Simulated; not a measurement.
# BeBr3: one candidate of a structure search, part 2 of 3

Where does this trial cell of BeBr3 go when cell and atoms are let free?

DFT PBE, scalar-relativistic, plane waves, PAW.

### Step 4. Another rough relaxation

The end of the coarse run is made exact in the group found at a tolerance of 0.06 Å and reduced to its primitive cell.

Contents of input.yaml:

```yaml
crystal:
  lattice:
    - [10.5384600008, 0.0, 0.0]
    - [-5.2692300004, 9.1265740775, 0.0]
    - [0.0, 0.0, 2.9749386444]
  atoms:
    - { symbol: Be, position: [0.6666666667, 0.3333333333, 0.75] }
    - { symbol: Be, position: [0.3333333333, 0.6666666667, 0.25] }
    - { symbol: Br, position: [0.2280691374, 0.4561382747, 0.75] }
    - { symbol: Br, position: [0.5438617253, 0.7719308626, 0.75] }
    - { symbol: Br, position: [0.2280691374, 0.7719308626, 0.75] }
    - { symbol: Br, position: [0.7719308626, 0.5438617253, 0.25] }
    - { symbol: Br, position: [0.4561382747, 0.2280691374, 0.25] }
    - { symbol: Br, position: [0.7719308626, 0.2280691374, 0.25] }
basis:
  ecutwfc: 420
kpoints:
  mp_grid: { grid: [3, 3, 6] }
hamiltonian:
  xc: pbe
scf:
  occupations: { method: gaussian, width: 0.1 }
  lower_state_search: "off"
output:
  forces: true
  stress: true
  eigenvalues: true
relax:
  adjacent_minimum: "off"
  f_tol: 0.04
  max_steps: 70
  cell: { stress_tol: 0.4 }
```

Command:

```sh
$ dft run input.yaml --threads 1 --pin off --max-ram 2560MiB --backend cpu --events-out ev --progress --plain --runs-dir out
```

Standard output (excerpt; [...] marks lines left out):

```text
[...]
relax step   6: F+E_penalty+E_count = -16887.67791608 eV  Δ(F+E_penalty+E_count) = -1.076e-3 eV  max|allowed force component| = 1.234e-2 eV/Å  Δτ_max = 0.0000 Å  P = +0.053 GPa  Ω = 309.640 Å³  stress off target by 7.22e-2 GPa  SCF on the basis re-selected at this cell (its energy is not [...]
SCF converged after 4 iterations
Free energy (F): -16887.677916 eV
[...]
E sigma→0 (E₀):  -16887.677916 eV
[...]
    - { symbol: Br, position: [0.5381177526609502, 0.7690588763304752, 0.7500000000000001] }
    - { symbol: Br, position: [0.23094112366952496, 0.7690588763304752, 0.7500000000000001] }
    - { symbol: Br, position: [0.7690588763304751, 0.5381177526609503, 0.25000000000000006] }
    - { symbol: Br, position: [0.4618822473390498, 0.2309411236695249, 0.25000000000000006] }
    - { symbol: Br, position: [0.7690588763304751, 0.2309411236695249, 0.25000000000000006] }
```

Run time: 24 s. Hardware: 1 thread of Intel Xeon 6975P-C (Granite Rapids), shared host; peak memory 0.56 GiB.

### Step 5. Relaxation on the finer mesh

The end of the coarse run is made exact in the group found at a tolerance of 0.06 Å and reduced to its primitive cell.

Contents of input.yaml:

```yaml
crystal:
  lattice:
    - [11.0152346078, 0.0, 0.0]
    - [-5.5076173039, 9.539472999, 0.0]
    - [0.0, 0.0, 2.9467187689]
  atoms:
    - { symbol: Be, position: [0.6666666667, 0.3333333333, 0.75] }
    - { symbol: Be, position: [0.3333333333, 0.6666666667, 0.25] }
    - { symbol: Br, position: [0.2309411237, 0.4618822473, 0.75] }
    - { symbol: Br, position: [0.5381177527, 0.7690588763, 0.75] }
    - { symbol: Br, position: [0.2309411237, 0.7690588763, 0.75] }
    - { symbol: Br, position: [0.7690588763, 0.5381177527, 0.25] }
    - { symbol: Br, position: [0.4618822473, 0.2309411237, 0.25] }
    - { symbol: Br, position: [0.7690588763, 0.2309411237, 0.25] }
basis:
  ecutwfc: 420
kpoints:
  mp_grid: { grid: [6, 6, 12] }
hamiltonian:
  xc: pbe
scf:
  occupations: { method: gaussian, width: 0.1 }
output:
  forces: true
  stress: true
  eigenvalues: true
relax:
  adjacent_minimum: "off"
  f_tol: 0.01
  max_steps: 80
  cell: { stress_tol: 0.05 }
```

Command:

```sh
$ dft run input.yaml --threads 1 --pin off --max-ram 2560MiB --backend cpu --events-out ev --progress --plain --runs-dir out
```

Standard output:

```text
Warning: RAYON_NUM_THREADS=1 ignored (pool sized by the plan → 1); use --threads N
[... 9 set-up lines as earlier in the session ...]
Crystal: 8 atoms, lattice volume = 309.640 Å³
Basis set: ecut = 420 eV, 6009 PW (Γ), exchange–correlation on 150×150×40 points (8 copies of the dense FFT grid, shifted against one another)
Bands: 31, of which v1, the nominal top of the filled ones, is band 23 counted from 1 (22 counted from 0)
[... 1 set-up line as earlier in the session ...]
Space group: P63/mmc (ITA 194), of the structure as read, at distance tolerance 6.8e-5 Å
k-points: 49 of 432
[... 8 set-up lines as earlier in the session ...]
SCF iter   1: F=—  HF=-16887.354261 eV  |F-HF|=—  |Δ(HF+E_count)|=         —  Δρ=1.65e-3  dr2=6.68e-3  ethr=1.77e-3  ⟨swp⟩=9.5  Hψ=9431  notcnv=0  defer=53
preconditioner: auto → LDOS  [metal: Δε(μ)=0.003 eV  Ē_g=10.396 eV  σ=0.100 eV  W_gap=0.02  n_scr=36 (ndim 8)  ℏωp=14.3 eV  f_vac=0.279  D(μ)=5.76/eV (n_scr^D=30)  β→1.0]
SCF iter   2: F=—  HF=-16887.354718 eV  |F-HF|=—  |Δ(HF+E_count)|=   4.57e-4  Δρ=3.28e-4  dr2=9.83e-4  ethr=1.45e-5  ⟨swp⟩=2.6  Hψ=3244  notcnv=0  defer=89
SCF iter   3: F=—  HF=-16887.354684 eV  |F-HF|=—  |Δ(HF+E_count)|=   3.40e-5  Δρ=2.27e-4  dr2=5.72e-4  ethr=2.14e-6  ⟨swp⟩=2.1  Hψ=2354  notcnv=0  defer=89
SCF iter   4: F=—  HF=-16887.354574 eV  |F-HF|=—  |Δ(HF+E_count)|=   1.10e-4  Δρ=8.59e-5  dr2=8.74e-5  ethr=1.24e-6  ⟨swp⟩=2.7  Hψ=2227  notcnv=0  defer=89
SCF iter   5: F=—  HF=-16887.354607 eV  |F-HF|=—  |Δ(HF+E_count)|=   3.29e-5  Δρ=2.18e-5  dr2=4.88e-6  ethr=1.90e-7  ⟨swp⟩=2.0  Hψ=2005  notcnv=0  defer=89
SCF iter   6: F=-16887.354606 eV  HF=-16887.354606 eV  |F-HF|=4.66e-8  |Δ(HF+E_count)|=   1.13e-6  Δρ=2.52e-6  dr2=5.83e-8  ethr=2.17e-10  ⟨swp⟩=12.0  Hψ=9712  notcnv=0
SCF 1 converged in 6 iterations: F = -16887.354606 eV  dr2 = 5.83e-8
relax step   1: F+E_penalty+E_count = -16887.35460603 eV  Δ(F+E_penalty+E_count) = +0.000e0 eV  max|allowed force component| = 1.750e-1 eV/Å  Δτ_max = 0.0000 Å  P = +0.255 GPa  Ω = 309.640 Å³  (6 SCF iters, dr2 threshold 1.00e-7 eV, accepted)
Crystal: 8 atoms, lattice volume = 324.495 Å³
Basis set: ecut = 420 eV, 6275 PW (Γ), exchange–correlation on 150×150×40 points (8 copies of the dense FFT grid, shifted against one another)
Initial density: handed on by an earlier stage of this run
Initial wavefunctions: those handed on with the density
iter 1 solved again at ethr=1.03e-4 eV; its pass at ethr=3.10e-3 eV (dr2=4.75e-2 eV) is discarded
SCF iter   1: F=—  HF=-16887.262731 eV  |F-HF|=—  |Δ(HF+E_count)|=         —  Δρ=3.64e-3  dr2=4.85e-2  ethr=1.03e-4  ⟨swp⟩=2.2  Hψ=9647  notcnv=0
preconditioner: auto → Resta (q_TF=auto, 1.970 Å⁻¹)  ε∞=2.8  [insulator: Δε(μ)=0.315 eV  Ē_g=10.425 eV  σ=0.100 eV  W_gap=0.97  n_scr=30 (ndim 8)  ℏωp=14.0 eV  f_vac=0.308  D(μ)=0.69/eV (n_scr^D=0)  ε∞_Penn≈2.8  vacuum switching on, ρ_ref=7.9e-3 e/Å³]
SCF iter   2: F=—  HF=-16887.248850 eV  |F-HF|=—  |Δ(HF+E_count)|=   1.39e-2  Δρ=1.69e-3  dr2=1.04e-2  ethr=1.03e-4  ⟨swp⟩=2.3  Hψ=2483  notcnv=0
preconditioner: auto → LDOS  [insulator: Δε(μ)=0.300 eV  Ē_g=10.457 eV  σ=0.100 eV  W_gap=0.96  n_scr=30 (ndim 8)  ℏωp=14.0 eV  f_vac=0.306  D(μ)=0.87/eV (n_scr^D=6)  ε∞_Penn≈2.8  β→1.0]
SCF iter   3: F=—  HF=-16887.245996 eV  |F-HF|=—  |Δ(HF+E_count)|=   2.85e-3  Δρ=4.19e-4  dr2=2.04e-3  ethr=2.27e-5  ⟨swp⟩=2.0  Hψ=2339  notcnv=0
SCF iter   4: F=—  HF=-16887.245598 eV  |F-HF|=—  |Δ(HF+E_count)|=   3.98e-4  Δρ=1.85e-4  dr2=5.24e-4  ethr=4.43e-6  ⟨swp⟩=2.0  Hψ=2316  notcnv=0
SCF iter   5: F=—  HF=-16887.245764 eV  |F-HF|=—  |Δ(HF+E_count)|=   1.66e-4  Δρ=4.27e-5  dr2=1.79e-5  ethr=1.14e-6  ⟨swp⟩=2.0  Hψ=2136  notcnv=0
SCF iter   6: F=-16887.245759 eV  HF=-16887.245760 eV  |F-HF|=2.54e-7  |Δ(HF+E_count)|=   4.41e-6  Δρ=5.97e-6  dr2=3.28e-7  ethr=1.74e-9  ⟨swp⟩=8.4  Hψ=9623  notcnv=0
SCF 2 converged in 6 iterations: F = -16887.245759 eV  dr2 = 3.28e-7
relax step   2: F+E_penalty+E_count = -16887.24575936 eV  Δ(F+E_penalty+E_count) = +1.088e-1 eV  max|allowed force component| = 4.941e-1 eV/Å  Δτ_max = 0.0877 Å  P = +0.127 GPa  Ω = 324.495 Å³  energy of the carried Pulay correction = -7.623e-4 eV  (6 SCF iters, dr2 threshold 8.00e-7 eV, rejected (line search))
Crystal: 8 atoms, lattice volume = 315.248 Å³
Basis set: ecut = 420 eV, 6095 PW (Γ), exchange–correlation on 150×150×40 points (8 copies of the dense FFT grid, shifted against one another)
iter 1 solved again at ethr=3.78e-5 eV; its pass at ethr=3.10e-3 eV (dr2=1.74e-2 eV) is discarded
SCF iter   1: F=—  HF=-16887.408578 eV  |F-HF|=—  |Δ(HF+E_count)|=         —  Δρ=2.32e-3  dr2=1.94e-2  ethr=3.78e-5  ⟨swp⟩=2.3  Hψ=9603  notcnv=0
preconditioner: auto → LDOS  [insulator: Δε(μ)=0.187 eV  Ē_g=10.467 eV  σ=0.100 eV  W_gap=0.78  n_scr=36 (ndim 8)  ℏωp=14.2 eV  f_vac=0.280  D(μ)=2.58/eV (n_scr^D=12)  ε∞_Penn≈2.8  β→1.0]
SCF iter   2: F=—  HF=-16887.404647 eV  |F-HF|=—  |Δ(HF+E_count)|=   3.93e-3  Δρ=9.85e-4  dr2=1.07e-2  ethr=3.78e-5  ⟨swp⟩=2.0  Hψ=2639  notcnv=0
SCF iter   3: F=—  HF=-16887.402255 eV  |F-HF|=—  |Δ(HF+E_count)|=   2.39e-3  Δρ=4.36e-4  dr2=2.53e-3  ethr=2.33e-5  ⟨swp⟩=2.0  Hψ=2336  notcnv=0
SCF iter   4: F=—  HF=-16887.401667 eV  |F-HF|=—  |Δ(HF+E_count)|=   5.88e-4  Δρ=1.06e-4  dr2=1.14e-4  ethr=5.49e-6  ⟨swp⟩=2.0  Hψ=2027  notcnv=0
SCF iter   5: F=—  HF=-16887.401636 eV  |F-HF|=—  |Δ(HF+E_count)|=   3.07e-5  Δρ=2.00e-5  dr2=2.40e-6  ethr=2.48e-7  ⟨swp⟩=2.0  Hψ=2406  notcnv=0
SCF iter   6: F=—  HF=-16887.401796 eV  |F-HF|=—  |Δ(HF+E_count)|=   1.60e-4  Δρ=2.97e-6  dr2=1.83e-8  ethr=5.22e-9  ⟨swp⟩=2.0  Hψ=2458  notcnv=0
SCF iter   7: F=—  HF=-16887.401796 eV  |F-HF|=—  |Δ(HF+E_count)|=   1.54e-8  Δρ=2.74e-7  dr2=3.73e-10  ethr=3.98e-11  ⟨swp⟩=2.1  Hψ=2656  notcnv=0
SCF iter   8: F=-16887.401796 eV  HF=-16887.401796 eV  |F-HF|=7.28e-12  |Δ(HF+E_count)|=  1.09e-11  Δρ=4.41e-8  dr2=5.17e-12  ethr=1.00e-12  ⟨swp⟩=8.8  Hψ=7732  notcnv=0
SCF 3 converged in 8 iterations: F = -16887.401796 eV  dr2 = 5.17e-12
relax step   3: F+E_penalty+E_count = -16887.40179611 eV  Δ(F+E_penalty+E_count) = -4.719e-2 eV  max|allowed force component| = 1.154e-2 eV/Å  Δτ_max = 0.0281 Å  P = +0.003 GPa  Ω = 315.248 Å³  energy of the carried Pulay correction = -2.920e-4 eV  (8 SCF iters, accepted)
[... 10 lines left out ...]
relax step   4: F+E_penalty+E_count = -16887.40189504 eV  Δ(F+E_penalty+E_count) = -9.893e-5 eV  max|allowed force component| = 2.223e-3 eV/Å  Δτ_max = 0.0029 Å  P = +0.005 GPa  Ω = 315.930 Å³  energy of the carried Pulay correction = -3.272e-4 eV  (5 SCF iters, dr2 threshold 8.33e-9 eV, accepted)
[... 11 lines left out ...]
relax step   5: F+E_penalty+E_count = -16887.40196296 eV  Δ(F+E_penalty+E_count) = -6.792e-5 eV  max|allowed force component| = 4.732e-3 eV/Å  Δτ_max = 0.0043 Å  P = +0.013 GPa  Ω = 317.099 Å³  energy of the carried Pulay correction = -3.873e-4 eV  (6 SCF iters, accepted)
[... 12 lines left out ...]
relax step   6: F+E_penalty+E_count = -16887.40204380 eV  Δ(F+E_penalty+E_count) = -8.084e-5 eV  max|allowed force component| = 1.366e-2 eV/Å  Δτ_max = 0.0103 Å  P = +0.027 GPa  Ω = 320.204 Å³  energy of the carried Pulay correction = -5.458e-4 eV  (7 SCF iters, accepted)
[... 10 lines left out ...]
relax step   7: F+E_penalty+E_count = -16887.40215321 eV  Δ(F+E_penalty+E_count) = -1.094e-4 eV  max|allowed force component| = 1.000e-3 eV/Å  Δτ_max = 0.0052 Å  P = +0.011 GPa  Ω = 322.384 Å³  energy of the carried Pulay correction = -6.562e-4 eV  (5 SCF iters, dr2 threshold 1.17e-8 eV, accepted)
[... 12 lines left out ...]
relax step   8: F+E_penalty+E_count = -16887.40207299 eV  Δ(F+E_penalty+E_count) = +8.022e-5 eV  max|allowed force component| = 1.205e-3 eV/Å  Δτ_max = 0.0100 Å  P = +0.008 GPa  Ω = 325.818 Å³  energy of the carried Pulay correction = -8.285e-4 eV  (7 SCF iters, accepted)
Basis set: ecut = 420 eV, 6317 PW (Γ), exchange–correlation on 150×150×48 points (8 copies of the dense FFT grid, shifted against one another)
Initial wavefunctions: pseudopotential atomic-orbital guess (no wavefunctions were taken with the density)
iter 1 solved again at ethr=3.15e-6 eV; its pass at ethr=3.10e-3 eV (dr2=1.45e-3 eV) is discarded
SCF iter   1: F=—  HF=-16887.402738 eV  |F-HF|=—  |Δ(HF+E_count)|=         —  Δρ=2.05e-5  dr2=2.16e-7  ethr=3.15e-6  ⟨swp⟩=3.0  Hψ=13078  notcnv=0
eigensolver tolerance schedule: the retry pair's looser diagonalisation over-reported the residual by 6713.60 of it (diagonalisation noise at an unbounded share of the residual, at the tolerance the schedule requests for it); recorded, not acted on — ethr = c·dr2/N_el stays at c = 1.0e-1
preconditioner: auto → LDOS  [insulator: Δε(μ)=0.200 eV  Ē_g=10.430 eV  σ=0.100 eV  W_gap=0.81  n_scr=36 (ndim 8)  ℏωp=14.0 eV  f_vac=0.311  D(μ)=2.37/eV (n_scr^D=12)  ε∞_Penn≈2.8  β→1.0]
SCF iter   2: F=—  HF=-16887.402824 eV  |F-HF|=—  |Δ(HF+E_count)|=   8.57e-5  Δρ=4.19e-6  dr2=6.85e-8  ethr=4.69e-10  ⟨swp⟩=3.9  Hψ=4186  notcnv=0
SCF iter   3: F=—  HF=-16887.402824 eV  |F-HF|=—  |Δ(HF+E_count)|=   1.67e-8  Δρ=1.25e-6  dr2=1.29e-8  ethr=1.49e-10  ⟨swp⟩=2.0  Hψ=2465  notcnv=0
SCF iter   4: F=—  HF=-16887.402824 eV  |F-HF|=—  |Δ(HF+E_count)|=   1.56e-9  Δρ=4.34e-7  dr2=2.22e-9  ethr=2.80e-11  ⟨swp⟩=2.0  Hψ=2340  notcnv=0
SCF iter   5: F=—  HF=-16887.402824 eV  |F-HF|=—  |Δ(HF+E_count)|=  5.53e-10  Δρ=1.06e-7  dr2=1.26e-10  ethr=4.83e-12  ⟨swp⟩=2.1  Hψ=2189  notcnv=0
SCF iter   6: F=-16887.402824 eV  HF=-16887.402824 eV  |F-HF|=7.28e-12  |Δ(HF+E_count)|=  2.91e-11  Δρ=2.52e-8  dr2=6.04e-12  ethr=1.00e-12  ⟨swp⟩=7.5  Hψ=6675  notcnv=0
SCF 9 converged in 6 iterations: F = -16887.402824 eV  dr2 = 6.04e-12
relax step   9: F+E_penalty+E_count = -16887.40282389 eV  Δ(F+E_penalty+E_count) = -7.509e-4 eV  max|allowed force component| = 1.250e-3 eV/Å  Δτ_max = 0.0000 Å  P = +0.006 GPa  Ω = 325.818 Å³  stress off target by 1.35e-2 GPa  SCF on the basis re-selected at this cell (its energy is not comparable with the rows above)  (6 SCF iters)
basis re-selected at this cell: Δ(F+E_penalty+E_count) = -7.509e-4 eV, ΔP = -0.001 GPa vs the last step (what re-selecting the basis moved, of the pressure what is left beyond the Pulay correction that the steps carried, after the strain that the cell walked since its last selection, with what the two solves' SCF thresholds leave and, on support functions, any second-order correction that the steps lacked; it is no measure of the basis error at this ecutwfc). The dense FFT grid was sized anew with the basis: this SCF ran on 75×75×24 points, the steps before it on 75×75×20, so part of this shift can come from that change (see relax.cell in the input reference). This SCF's stress stands 1.35e-2 GPa from its target on what of the cell is left free (relax.cell.stress_tol is 5.00e-2 GPa) and its largest allowed force component is 1.25e-3 eV/Å (relax.f_tol is 1.00e-2 eV/Å): within both
SCF converged after 6 iterations
Free energy (F): -16887.402824 eV
Harris-Foulkes:  -16887.402824 eV  (|F-HF|=7.28e-12)
Internal energy: -16887.390977 eV  (E = F + TS)
E sigma→0 (E₀):  -16887.396900 eV
Entropy (-TS):   -0.011847 eV (-1.481 meV/atom)
Fermi energy:    -0.313012 eV
--- Per-component energies (eV) ---
  E_band       = -276.826011
  E_kinetic    = 830.014547
  E_local      = -2842.744002  (includes V_loc(G=0)·N_el)
  E_nonlocal   = 429.963106
  E_hartree    = 1016.043619
  E_xc         = -1618.521837
  E_vxc        = -652.940204  (∫ρ·V_xc dr)
  E_paw        = -13599.562677  (= ΣΔE_a)
  E_vpaw       = -73.206765  (= ΣTr[D̂ρ^β])
  E_aug_tail   = -0.000001  (compensation charges beyond the density's cutoff)
  E_ewald      = -1102.583733
  E_smearing   = -0.011847  (= −TS)
  E_closure    = 0.000000  (closes the sum)
  Σ components = -16887.402824   (vs F -16887.402824, Δ=0.00e0)
--- Forces (eV/Å), atoms counted from 1 ---
  atom   1  Be     0.00000000     0.00000000     0.00000000
  atom   2  Be    -0.00000000    -0.00000000    -0.00000000
  atom   3  Br     0.00000000    -0.00125010    -0.00000000
  atom   4  Br     0.00108262     0.00062505     0.00000000
  atom   5  Br    -0.00108262     0.00062505    -0.00000000
  atom   6  Br    -0.00000000     0.00125010     0.00000000
  atom   7  Br    -0.00108262    -0.00062505    -0.00000000
  atom   8  Br     0.00108262    -0.00062505     0.00000000
  max |Σ_I F_I| component: 4.34e-19 eV/Å
--- Stress (GPa, compression-positive) ---
        0.002940      -0.000000      -0.000000
       -0.000000       0.002940       0.000000
       -0.000000       0.000000       0.013497
  P = ⅓ Tr σ = 0.0065 GPa (0.065 kbar)
--- Band table (eV; the first three rows and the last of 49) ---
  k-point 0: bands = ["-15.7224", "-15.6991", "-15.1055", "-15.1055", "-15.0954", "-15.0954", "-5.7009", "-5.6041", "-3.8748", "-3.8748", "-3.8277", "-3.8277", "-2.4555", "-2.4555", "-2.1439", "-2.1439", "-2.1138", "-1.7074", "-0.3998", "-0.3856", "0.3949", "0.3949", "0.4020", "0.4020", "3.7585", "5.0463", "5.0780", "5.1292", "5.1292", "6.2773", "6.2773"]
  k-point 1: bands = ["-15.6560", "-15.6331", "-15.0398", "-15.0398", "-15.0299", "-15.0299", "-5.6375", "-5.5435", "-3.7981", "-3.7981", "-3.7539", "-3.7539", "-2.3875", "-2.3875", "-2.0834", "-2.0834", "-2.0499", "-1.6523", "-1.0069", "-1.0009", "-0.1834", "-0.1834", "-0.1820", "-0.1820", "3.9406", "5.1863", "5.2161", "5.3380", "5.3380", "6.4143", "6.4489"]
  k-point 2: bands = ["-15.4656", "-15.4440", "-14.8518", "-14.8518", "-14.8424", "-14.8424", "-5.4571", "-5.3727", "-3.5817", "-3.5817", "-3.5493", "-3.5493", "-2.3159", "-2.3134", "-2.2015", "-2.2015", "-1.9290", "-1.9290", "-1.8670", "-1.4971", "-1.4346", "-1.4346", "-1.4273", "-1.4273", "4.3203", "5.3122", "5.4932", "5.7559", "5.7559", "5.7830", "6.2426"]
  k-point 48: bands = ["-14.4780", "-14.4780", "-13.8879", "-13.8879", "-13.8879", "-13.8879", "-6.1218", "-6.1218", "-5.2278", "-5.2278", "-5.2275", "-5.2275", "-4.3846", "-4.3846", "-2.2334", "-2.2334", "-2.2325", "-2.2325", "-1.0781", "-1.0781", "-1.0776", "-1.0776", "-0.8552", "-0.8552", "2.6662", "2.6662", "4.2592", "4.2592", "4.2597", "4.2597", "6.1753"]
--- Relaxed structure (8 steps of the walk, 7 accepted, 1 SCFs on fresh bases) ---
  F+E_penalty+E_count = -16887.40282389 eV   max|allowed force component| = 1.250e-3 eV/Å   (the final SCF, on the basis selected at the relaxed cell)
  cell:  # Å, volume = 325.8183 Å³
    - [11.196548683712706, 4.703702960244821e-34, -6.794237609242518e-34]
    - [-5.598274341856353, 9.696495594804423, 3.397118804621259e-34]
    - [-1.3282074806494626e-34, 0.0, 3.0010723666559844]
  atoms:
    - { symbol: Be, position: [0.6666666666666669, 0.3333333333333333, 0.7500000000000001] }
    - { symbol: Be, position: [0.3333333333333333, 0.6666666666666667, 0.25] }
    - { symbol: Br, position: [0.23412447303778255, 0.4682489460755651, 0.7500000000000001] }
    - { symbol: Br, position: [0.531751053924435, 0.7658755269622175, 0.7500000000000001] }
    - { symbol: Br, position: [0.23412447303778247, 0.7658755269622175, 0.7500000000000001] }
    - { symbol: Br, position: [0.7658755269622175, 0.5317510539244348, 0.25] }
    - { symbol: Br, position: [0.4682489460755651, 0.23412447303778255, 0.25] }
    - { symbol: Br, position: [0.7658755269622176, 0.23412447303778255, 0.25] }
```

Wall time 2.5 min (1 thread of Intel Xeon 6975P-C (Granite Rapids), shared host); peak memory 0.76 GiB.

The steps of the relaxation:

| step | energy from step 1 (eV/cell) | largest force component (eV/Å) | pressure (GPa) | volume (Å³) |
| --- | --- | --- | --- | --- |
| 1 | 0.0000 | 0.1750 | 0.25 | 309.64 |
| 2 | 0.1088 | 0.4941 | 0.13 | 324.49 |
| 3 | -0.0472 | 0.0115 | 0.00 | 315.25 |
| 4 | -0.0473 | 0.0022 | 0.01 | 315.93 |
| 5 | -0.0474 | 0.0047 | 0.01 | 317.10 |
| 6 | -0.0474 | 0.0137 | 0.03 | 320.20 |
| 7 | -0.0475 | 0.0010 | 0.01 | 322.38 |
| 8 | -0.0475 | 0.0012 | 0.01 | 325.82 |
| 9 | -0.0482 | 0.0013 | 0.01 | 325.82 |

Step 1 is the start. Step 9 repeats the geometry before it on a plane-wave basis chosen anew for that cell, so its energy need not be comparable with the rows above. Step 2 was tried and not accepted.

|  | before | after | change |
| --- | --- | --- | --- |
| a (Å) | 11.015 | 11.197 | +1.6 % |
| b (Å) | 11.015 | 11.197 | +1.6 % |
| c (Å) | 2.947 | 3.001 | +1.8 % |
| volume (Å³/atom) | 38.70 | 40.73 | +5.2 % |
| shortest distance (Å) | 2.447 | 2.440 | -0.3 % |
| space group (0.01 Å) | P6_3/mmc | P6_3/mmc | same |

The run keeps the 24 symmetry operations of the start, so it could not have lowered the symmetry.

[end of part 2 of 3]
